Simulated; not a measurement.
# SnS: biaxial against axial strain, part 2 of 2

The task, for SnS: strain the cell in the xy plane and along z independently.

DFT LDA, scalar-relativistic, plane waves, PAW. Earlier steps stand in the parts before.

## (17) At p = -0.040, q = 0.080

File input.yaml:

```yaml
crystal:
  lattice:
    - [0.0, 2.784, 3.132]
    - [2.784, 0.0, 3.132]
    - [2.784, 2.784, 0.0]
  atoms:
    - { symbol: Sn, position: [0.5, 0.5, 0.5] }
    - { symbol: S, position: [0.0, 0.0, 0.0] }
basis:
  ecutwfc: 420
kpoints:
  mp_grid: { grid: [8, 8, 8] }
hamiltonian:
  xc: lda
scf:
  occupations: { method: gaussian, width: 0.05 }
output:
  forces: true
  stress: true
  eigenvalues: true
```

The program printed, cut to the lines that bear on the results:

```text
[...]
SCF converged after 6 iterations
Free energy (F): -6749.786167 eV
[...]
E sigma→0 (E₀):  -6749.786137 eV
Entropy (-TS):   -0.000061 eV (-0.031 meV/atom)
Fermi energy:    8.771246 eV
[...]
--- Forces (eV/Å), atoms counted from 1 ---
  atom   1  Sn     0.00000000     0.00000000    -0.00000000
  atom   2  S     -0.00000000     0.00000000     0.00000000
[...]
--- Stress (GPa, compression-positive) ---
        2.542704       0.000000       0.000000
        0.000000       2.542704       0.000000
        0.000000      -0.000000      -8.658438
  P = ⅓ Tr σ = -1.1910 GPa (-11.910 kbar)
--- Band table (eV; the first three rows and the last of 59) ---
  k-point 0: bands = ["-13.1187", "-13.0945", "-13.0945", "-13.0755", "-13.0643", "-5.6489", "3.6061", "5.4925", "5.4925", "6.3708", "11.6479", "13.7771", "14.1226", "14.1226"]
[...]
```

Wall time 3.9 s (1 thread of an Arm CPU, shared host); peak memory 0.31 GiB.

## (18) p = 0.000, q = -0.040

Edit input.yaml of step 17 so:

```diff
@@ -2,5 +2,5 @@
   lattice:
-    - [0.0, 2.784, 3.132]
-    - [2.784, 0.0, 3.132]
-    - [2.784, 2.784, 0.0]
+    - [0.0, 2.9, 2.784]
+    - [2.9, 0.0, 2.784]
+    - [2.9, 2.9, 0.0]
   atoms:
```

The program printed, cut to the lines that bear on the results:

```text
Warning: RAYON_NUM_THREADS=1 ignored (pool sized by the plan → 1); use --threads N
[...]
[... 4 set-up lines as earlier in the session ...]
[...]
Crystal: 2 atoms, lattice volume = 46.827 Å³
Basis set: ecut = 420 eV, 925 PW (Γ)
Bands: 14, of which v1, the nominal top of the filled ones, is band 10 counted from 1 (9 counted from 0)
[... 1 set-up line as earlier in the session ...]
Space group: I4/mmm (ITA 139), of the structure as read, at distance tolerance 3.6e-5 Å
k-points: 59 of 512
[...]
SCF iter   1: F=—  HF=-6749.938968 eV  |F-HF|=—  |Δ(HF+E_count)|=         —  Δρ=6.62e-3  dr2=2.28e-2  ethr=1.77e-3  ⟨swp⟩=5.9  Hψ=4804  notcnv=0
[...]
SCF iter   6: F=-6749.928967 eV  HF=-6749.928967 eV  |F-HF|=3.75e-10  |Δ(HF+E_count)|=   4.70e-9  Δρ=1.16e-6  dr2=4.70e-10  ethr=1.27e-10  ⟨swp⟩=2.2  Hψ=2789  notcnv=0
[...]
SCF converged after 6 iterations
Free energy (F): -6749.928967 eV
[...]
E sigma→0 (E₀):  -6749.928967 eV
Fermi energy:    9.149992 eV
[...]
--- Forces (eV/Å), atoms counted from 1 ---
  atom   1  Sn     0.00000000     0.00000000    -0.00000000
  atom   2  S      0.00000000     0.00000000     0.00000000
[...]
--- Stress (GPa, compression-positive) ---
       -2.853335       0.000000      -0.000000
        0.000000      -2.853335      -0.000000
       -0.000000      -0.000000       3.301763
  P = ⅓ Tr σ = -0.8016 GPa (-8.016 kbar)
--- Band table (eV; the first three rows and the last of 59) ---
  k-point 0: bands = ["-12.5817", "-12.5802", "-12.5746", "-12.5746", "-12.5700", "-5.3448", "4.1661", "5.9792", "6.3743", "6.3743", "13.4975", "13.4975", "14.5386", "14.6859"]
[...]
```

Wall time 4.1 s (1 thread of an Arm CPU, shared host); peak memory 0.31 GiB.

## (19) At p = 0.000, q = 0.040

Edit input.yaml of step 18 so:

```diff
@@ -2,4 +2,4 @@
   lattice:
-    - [0.0, 2.9, 2.784]
-    - [2.9, 0.0, 2.784]
+    - [0.0, 2.9, 3.016]
+    - [2.9, 0.0, 3.016]
     - [2.9, 2.9, 0.0]
```

The program printed, cut to the lines that bear on the results:

```text
[...]
SCF converged after 6 iterations
Free energy (F): -6749.857910 eV
[...]
E sigma→0 (E₀):  -6749.857910 eV
Fermi energy:    8.002406 eV
[...]
--- Forces (eV/Å), atoms counted from 1 ---
  atom   1  Sn     0.00000000    -0.00000000     0.00000000
  atom   2  S      0.00000000     0.00000000     0.00000000
[...]
--- Stress (GPa, compression-positive) ---
       -3.871199       0.000000      -0.000000
        0.000000      -3.871199      -0.000000
       -0.000000      -0.000000      -7.313544
  P = ⅓ Tr σ = -5.0186 GPa (-50.186 kbar)
--- Band table (eV; the first three rows and the last of 59) ---
  k-point 0: bands = ["-13.7201", "-13.7178", "-13.7178", "-13.7085", "-13.7018", "-5.8723", "2.7505", "5.2693", "5.2693", "5.6010", "11.7825", "12.6386", "12.6386", "13.5893"]
[...]
```

Wall time 4.1 s (1 thread of an Arm CPU, shared host); peak memory 0.32 GiB.

## (20) At p = 0.040, q = -0.080

Edit input.yaml of step 19 so:

```diff
@@ -2,5 +2,5 @@
   lattice:
-    - [0.0, 2.9, 3.016]
-    - [2.9, 0.0, 3.016]
-    - [2.9, 2.9, 0.0]
+    - [0.0, 3.016, 2.668]
+    - [3.016, 0.0, 2.668]
+    - [3.016, 3.016, 0.0]
   atoms:
```

The program printed, cut to the lines that bear on the results:

```text
[...]
SCF converged after 6 iterations
Free energy (F): -6749.720359 eV
[...]
E sigma→0 (E₀):  -6749.720358 eV
Entropy (-TS):   -0.000002 eV (-0.001 meV/atom)
Fermi energy:    8.736312 eV
[...]
--- Forces (eV/Å), atoms counted from 1 ---
  atom   1  Sn    -0.00000000    -0.00000000    -0.00000000
  atom   2  S      0.00000000     0.00000000    -0.00000000
[...]
--- Stress (GPa, compression-positive) ---
       -6.811843       0.000000      -0.000000
        0.000000      -6.811843      -0.000000
       -0.000000      -0.000000      11.242854
  P = ⅓ Tr σ = -0.7936 GPa (-7.936 kbar)
--- Band table (eV; the first three rows and the last of 59) ---
  k-point 0: bands = ["-13.1095", "-13.1039", "-13.0873", "-13.0846", "-13.0846", "-5.6556", "3.6230", "4.9830", "6.1944", "6.1944", "12.2559", "12.2559", "14.0957", "14.0957"]
[...]
```

It took 3.9 s on 1 thread of an Arm CPU, shared host; peak memory 0.31 GiB.

## (21) p = 0.040, q = 0.000

Edit input.yaml of step 20 so:

```diff
@@ -2,4 +2,4 @@
   lattice:
-    - [0.0, 3.016, 2.668]
-    - [3.016, 0.0, 2.668]
+    - [0.0, 3.016, 2.9]
+    - [3.016, 0.0, 2.9]
     - [3.016, 3.016, 0.0]
```

The program printed, cut to the lines that bear on the results:

```text
Warning: RAYON_NUM_THREADS=1 ignored (pool sized by the plan → 1); use --threads N
[...]
[... 4 set-up lines as earlier in the session ...]
[...]
Crystal: 2 atoms, lattice volume = 52.758 Å³
Basis set: ecut = 420 eV, 1017 PW (Γ)
Bands: 14, of which v1, the nominal top of the filled ones, is band 10 counted from 1 (9 counted from 0)
[... 1 set-up line as earlier in the session ...]
Space group: I4/mmm (ITA 139), of the structure as read, at distance tolerance 3.8e-5 Å
k-points: 59 of 512
[...]
SCF iter   1: F=—  HF=-6749.792381 eV  |F-HF|=—  |Δ(HF+E_count)|=         —  Δρ=6.07e-3  dr2=2.40e-2  ethr=1.77e-3  ⟨swp⟩=5.9  Hψ=4802  notcnv=0
[...]
SCF iter   6: F=-6749.782516 eV  HF=-6749.782516 eV  |F-HF|=2.60e-10  |Δ(HF+E_count)|=   1.22e-8  Δρ=1.38e-6  dr2=6.16e-10  ethr=1.64e-10  ⟨swp⟩=2.4  Hψ=2808  notcnv=0
[...]
SCF converged after 6 iterations
Free energy (F): -6749.782516 eV
[...]
E sigma→0 (E₀):  -6749.782516 eV
Fermi energy:    7.424085 eV
[...]
--- Forces (eV/Å), atoms counted from 1 ---
  atom   1  Sn     0.00000000     0.00000000     0.00000000
  atom   2  S     -0.00000000     0.00000000    -0.00000000
[...]
--- Stress (GPa, compression-positive) ---
       -7.669276       0.000000       0.000000
        0.000000      -7.669276       0.000000
        0.000000       0.000000      -4.371507
  P = ⅓ Tr σ = -6.5700 GPa (-65.700 kbar)
--- Band table (eV; the first three rows and the last of 59) ---
  k-point 0: bands = ["-14.2591", "-14.2556", "-14.2481", "-14.2481", "-14.2383", "-6.1219", "2.1017", "4.7471", "5.0999", "5.0999", "11.3680", "11.3680", "12.2435", "13.2237"]
[...]
```

Run time: 4 s. Hardware: 1 thread of an Arm CPU, shared host; peak memory 0.32 GiB.

## (22) Point p = 0.040, q = 0.080

Edit input.yaml of step 21 so:

```diff
@@ -2,4 +2,4 @@
   lattice:
-    - [0.0, 3.016, 2.9]
-    - [3.016, 0.0, 2.9]
+    - [0.0, 3.016, 3.132]
+    - [3.016, 0.0, 3.132]
     - [3.016, 3.016, 0.0]
```

The program printed, cut to the lines that bear on the results:

```text
Warning: RAYON_NUM_THREADS=1 ignored (pool sized by the plan → 1); use --threads N
[...]
[... 4 set-up lines as earlier in the session ...]
[...]
Crystal: 2 atoms, lattice volume = 56.979 Å³
Basis set: ecut = 420 eV, 1131 PW (Γ)
Bands: 14, of which v1, the nominal top of the filled ones, is band 10 counted from 1 (9 counted from 0)
[... 2 set-up lines as earlier in the session ...]
k-points: 59 of 512
[...]
SCF iter   1: F=—  HF=-6749.589697 eV  |F-HF|=—  |Δ(HF+E_count)|=         —  Δρ=5.97e-3  dr2=2.81e-2  ethr=1.77e-3  ⟨swp⟩=5.9  Hψ=4820  notcnv=0
[...]
SCF iter   6: F=-6749.578768 eV  HF=-6749.578768 eV  |F-HF|=3.67e-10  |Δ(HF+E_count)|=   1.69e-8  Δρ=1.86e-6  dr2=1.18e-9  ethr=3.35e-10  ⟨swp⟩=2.8  Hψ=2951  notcnv=0
[...]
SCF converged after 6 iterations
Free energy (F): -6749.578768 eV
[...]
E sigma→0 (E₀):  -6749.578644 eV
Entropy (-TS):   -0.000246 eV (-0.123 meV/atom)
Fermi energy:    6.357535 eV
[...]
--- Forces (eV/Å), atoms counted from 1 ---
  atom   1  Sn     0.00000000     0.00000000     0.00000000
  atom   2  S     -0.00000000     0.00000000     0.00000000
[...]
--- Stress (GPa, compression-positive) ---
       -8.331526       0.000000       0.000000
        0.000000      -8.331526       0.000000
        0.000000       0.000000      -9.917581
  P = ⅓ Tr σ = -8.8602 GPa (-88.602 kbar)
--- Band table (eV; the first three rows and the last of 59) ---
  k-point 0: bands = ["-15.2688", "-15.2688", "-15.2682", "-15.2560", "-15.2475", "-6.5937", "0.9065", "4.1480", "4.1480", "4.4454", "9.8849", "10.6072", "10.6072", "12.2690"]
[...]
```

It took 4.2 s on 1 thread of an Arm CPU, shared host; peak memory 0.32 GiB.

## (23) p = 0.080, q = -0.040

Edit input.yaml of step 22 so:

```diff
@@ -2,5 +2,5 @@
   lattice:
-    - [0.0, 3.016, 3.132]
-    - [3.016, 0.0, 3.132]
-    - [3.016, 3.016, 0.0]
+    - [0.0, 3.132, 2.784]
+    - [3.132, 0.0, 2.784]
+    - [3.132, 3.132, 0.0]
   atoms:
```

The program printed, cut to the lines that bear on the results:

```text
[...]
SCF converged after 6 iterations
Free energy (F): -6749.590896 eV
[...]
E sigma→0 (E₀):  -6749.590896 eV
Fermi energy:    7.026488 eV
[...]
--- Forces (eV/Å), atoms counted from 1 ---
  atom   1  Sn     0.00000000     0.00000000     0.00000000
  atom   2  S      0.00000000     0.00000000    -0.00000000
[...]
--- Stress (GPa, compression-positive) ---
       -9.516635       0.000000       0.000000
        0.000000      -9.516635       0.000000
        0.000000       0.000000       0.338347
  P = ⅓ Tr σ = -6.2316 GPa (-62.316 kbar)
--- Band table (eV; the first three rows and the last of 59) ---
  k-point 0: bands = ["-14.7253", "-14.7245", "-14.6903", "-14.6903", "-14.6790", "-6.3953", "1.6426", "3.8807", "4.9619", "4.9619", "10.3027", "10.3027", "12.7027", "12.7027"]
[...]
```

Wall time 4.4 s (1 thread of an Arm CPU, shared host); peak memory 0.32 GiB.

## (24) p = 0.080, q = 0.040

Edit input.yaml of step 23 so:

```diff
@@ -2,4 +2,4 @@
   lattice:
-    - [0.0, 3.132, 2.784]
-    - [3.132, 0.0, 2.784]
+    - [0.0, 3.132, 3.016]
+    - [3.132, 0.0, 3.016]
     - [3.132, 3.132, 0.0]
```

The program printed, cut to the lines that bear on the results:

```text
[...]
SCF converged after 6 iterations
Free energy (F): -6749.451226 eV
[...]
E sigma→0 (E₀):  -6749.451037 eV
Entropy (-TS):   -0.000378 eV (-0.189 meV/atom)
Fermi energy:    5.871637 eV
[...]
--- Forces (eV/Å), atoms counted from 1 ---
  atom   1  Sn     0.00000000     0.00000000    -0.00000000
  atom   2  S     -0.00000000    -0.00000000     0.00000000
[...]
--- Stress (GPa, compression-positive) ---
      -10.101155       0.000000       0.000000
        0.000000     -10.101155       0.000000
        0.000000       0.000000      -8.552664
  P = ⅓ Tr σ = -9.5850 GPa (-95.850 kbar)
--- Band table (eV; the first three rows and the last of 59) ---
  k-point 0: bands = ["-15.7501", "-15.7436", "-15.7360", "-15.7360", "-15.7230", "-6.8132", "0.3590", "3.7021", "4.0169", "4.0169", "9.5190", "9.5190", "10.2573", "11.9548"]
[...]
```

It took 4.4 s on 1 thread of an Arm CPU, shared host; peak memory 0.32 GiB.

## (25) Point p = -0.040, q = -0.040

Edit input.yaml of step 24 so:

```diff
@@ -2,5 +2,5 @@
   lattice:
-    - [0.0, 3.132, 3.016]
-    - [3.132, 0.0, 3.016]
-    - [3.132, 3.132, 0.0]
+    - [0.0, 2.784, 2.784]
+    - [2.784, 0.0, 2.784]
+    - [2.784, 2.784, 0.0]
   atoms:
```

The program printed, cut to the lines that bear on the results:

```text
Warning: RAYON_NUM_THREADS=1 ignored (pool sized by the plan → 1); use --threads N
[...]
[... 4 set-up lines as earlier in the session ...]
[...]
Crystal: 2 atoms, lattice volume = 43.156 Å³
Basis set: ecut = 420 eV, 869 PW (Γ)
Bands: 14, of which v1, the nominal top of the filled ones, is band 10 counted from 1 (9 counted from 0)
[... 1 set-up line as earlier in the session ...]
Space group: Fm-3m (ITA 225), of the structure as read, at distance tolerance 3.5e-5 Å
k-points: 29 of 512
[...]
SCF iter   1: F=—  HF=-6749.924650 eV  |F-HF|=—  |Δ(HF+E_count)|=         —  Δρ=6.97e-3  dr2=2.25e-2  ethr=1.77e-3  ⟨swp⟩=5.8  Hψ=2347  notcnv=0
[...]
SCF iter   6: F=-6749.914399 eV  HF=-6749.914399 eV  |F-HF|=5.58e-8  |Δ(HF+E_count)|=   3.28e-7  Δρ=1.08e-5  dr2=4.35e-8  ethr=5.00e-10  ⟨swp⟩=3.8  Hψ=1803  notcnv=0
[...]
SCF converged after 6 iterations
Free energy (F): -6749.914399 eV
[...]
E sigma→0 (E₀):  -6749.914399 eV
Fermi energy:    10.444969 eV
[...]
--- Forces (eV/Å), atoms counted from 1 ---
  atom   1  Sn     0.00000000    -0.00000000     0.00000000
  atom   2  S      0.00000000     0.00000000     0.00000000
[...]
--- Stress (GPa, compression-positive) ---
        4.837354       0.000000       0.000000
        0.000000       4.837354      -0.000000
        0.000000      -0.000000       4.837354
  P = ⅓ Tr σ = 4.8374 GPa (48.374 kbar)
--- Band table (eV; the first three rows and the last of 29) ---
  k-point 0: bands = ["-11.3588", "-11.3588", "-11.3570", "-11.3570", "-11.3570", "-4.7675", "5.7279", "7.2063", "7.2063", "7.2063", "15.4537", "15.4537", "15.4537", "15.8822"]
[...]
```

Run time: 2.3 s. Hardware: 1 thread of an Arm CPU, shared host; peak memory 0.28 GiB.

## (26) p = -0.040, q = 0.040

Edit input.yaml of step 25 so:

```diff
@@ -2,4 +2,4 @@
   lattice:
-    - [0.0, 2.784, 2.784]
-    - [2.784, 0.0, 2.784]
+    - [0.0, 2.784, 3.016]
+    - [2.784, 0.0, 3.016]
     - [2.784, 2.784, 0.0]
```

The program printed, cut to the lines that bear on the results:

```text
[...]
SCF converged after 6 iterations
Free energy (F): -6749.873026 eV
[...]
E sigma→0 (E₀):  -6749.873026 eV
Fermi energy:    9.281233 eV
[...]
--- Forces (eV/Å), atoms counted from 1 ---
  atom   1  Sn     0.00000000    -0.00000000    -0.00000000
  atom   2  S      0.00000000    -0.00000000     0.00000000
[...]
--- Stress (GPa, compression-positive) ---
        3.306471       0.000000      -0.000000
        0.000000       3.306471      -0.000000
       -0.000000      -0.000000      -6.535244
  P = ⅓ Tr σ = 0.0259 GPa (0.259 kbar)
--- Band table (eV; the first three rows and the last of 59) ---
  k-point 0: bands = ["-12.5691", "-12.5539", "-12.5539", "-12.5439", "-12.5358", "-5.3585", "4.2333", "6.0168", "6.0168", "6.6804", "12.7075", "14.4142", "14.5416", "14.5416"]
[...]
```

Run time: 3.8 s. Hardware: 1 thread of an Arm CPU, shared host; peak memory 0.31 GiB.

## (27) p = 0.040, q = -0.040

Edit input.yaml of step 26 so:

```diff
@@ -2,5 +2,5 @@
   lattice:
-    - [0.0, 2.784, 3.016]
-    - [2.784, 0.0, 3.016]
-    - [2.784, 2.784, 0.0]
+    - [0.0, 3.016, 2.784]
+    - [3.016, 0.0, 2.784]
+    - [3.016, 3.016, 0.0]
   atoms:
```

The program printed, cut to the lines that bear on the results:

```text
[...]
SCF converged after 6 iterations
Free energy (F): -6749.802652 eV
[...]
E sigma→0 (E₀):  -6749.802652 eV
Fermi energy:    8.039345 eV
[...]
--- Forces (eV/Å), atoms counted from 1 ---
  atom   1  Sn     0.00000000    -0.00000000    -0.00000000
  atom   2  S      0.00000000     0.00000000    -0.00000000
[...]
--- Stress (GPa, compression-positive) ---
       -7.268596       0.000000      -0.000000
        0.000000      -7.268596      -0.000000
       -0.000000      -0.000000       1.806097
  P = ⅓ Tr σ = -4.2437 GPa (-42.437 kbar)
--- Band table (eV; the first three rows and the last of 59) ---
  k-point 0: bands = ["-13.7022", "-13.7018", "-13.6833", "-13.6833", "-13.6749", "-5.8860", "2.8158", "4.8738", "5.6316", "5.6316", "11.7919", "11.7919", "13.6332", "13.6332"]
[...]
```

Run time: 4.1 s. Hardware: 1 thread of an Arm CPU, shared host; peak memory 0.32 GiB.

## (28) p = 0.040, q = 0.040

Edit input.yaml of step 27 so:

```diff
@@ -2,4 +2,4 @@
   lattice:
-    - [0.0, 3.016, 2.784]
-    - [3.016, 0.0, 2.784]
+    - [0.0, 3.016, 3.016]
+    - [3.016, 0.0, 3.016]
     - [3.016, 3.016, 0.0]
```

The program printed, cut to the lines that bear on the results:

```text
[...]
SCF converged after 6 iterations
Free energy (F): -6749.698544 eV
[...]
E sigma→0 (E₀):  -6749.698536 eV
Entropy (-TS):   -0.000015 eV (-0.008 meV/atom)
Fermi energy:    6.860491 eV
[...]
--- Forces (eV/Å), atoms counted from 1 ---
  atom   1  Sn     0.00000000     0.00000000     0.00000000
  atom   2  S     -0.00000000    -0.00000000    -0.00000000
[...]
--- Stress (GPa, compression-positive) ---
       -8.028037      -0.000000       0.000000
       -0.000000      -8.028037      -0.000000
        0.000000      -0.000000      -8.028037
  P = ⅓ Tr σ = -8.0280 GPa (-80.280 kbar)
--- Band table (eV; the first three rows and the last of 29) ---
  k-point 0: bands = ["-14.7766", "-14.7766", "-14.7766", "-14.7703", "-14.7703", "-6.3586", "1.4691", "4.6051", "4.6051", "4.6051", "10.9750", "10.9750", "10.9750", "12.8596"]
[...]
```

It took 2.4 s on 1 thread of an Arm CPU, shared host; peak memory 0.29 GiB.

## (29) Results of the scan

Energy above the undisturbed cell in meV/atom; points alike by symmetry are filled in, and a dash was not computed:

```csv
p \ q,-0.080,-0.040,0.000,0.040,0.080
-0.080,184.5,121.7,109.8,126.6,157.6
-0.040,61.9,5.4,0.1,26.1,69.6
0.000,47.6,-1.8,0.0,33.7,85.2
0.040,102.5,61.3,71.4,113.4,173.3
0.080,198.5,167.2,186.5,237.0,304.7
```

Pressure in GPa:

| p \ q | -0.080 | -0.040 | 0.000 | 0.040 | 0.080 |
| --- | --- | --- | --- | --- | --- |
| -0.080 | 18.7 | 13.8 | 10.3 | 7.9 | 6.1 |
| -0.040 | 9.1 | 4.8 | 1.9 | 0.0 | -1.2 |
| 0.000 | 3.0 | -0.8 | -3.4 | -5.0 | -6.0 |
| 0.040 | -0.8 | -4.2 | -6.6 | -8.0 | -8.9 |
| 0.080 | -3.1 | -6.2 | -8.4 | -9.6 | -10.3 |

Gap on the mesh in eV:

| p \ q | -0.080 | -0.040 | 0.000 | 0.040 | 0.080 |
| --- | --- | --- | --- | --- | --- |
| -0.080 | 0.44 | 0.43 | 0.19 | 0.00 | 0.00 |
| -0.040 | 0.55 | 0.72 | 0.57 | 0.35 | 0.17 |
| 0.000 | 0.43 | 0.70 | 0.66 | 0.53 | 0.45 |
| 0.040 | 0.26 | 0.62 | 0.37 | 0.18 | 0.08 |
| 0.080 | 0.12 | 0.46 | 0.17 | 0.04 | 0.17 |

Where the gap reads zero, the mesh chosen for the insulator is on the coarse side.

## (30) Results

The summary covers parts 1 to 2.

| quantity | value |
| --- | --- |
| highest point | 304.7 meV/atom at (p, q) = (0.080, 0.080) |
| lowest point away from the origin | -1.8 meV/atom at (0.000, -0.040) |

In words: Of the points run, the lowest is (0.000, -0.040), 1.8 meV/atom below the undisturbed cell, which was taken as given and not relaxed at this level. At |p| = |q| = 0.080, points where p and q have the same sign cost 244.6 meV/atom on average, those of opposite sign 178.1: stretching in the plane is cheaper with a contraction along z. The gap on the mesh runs from 0.00 to 0.72 eV over the map.
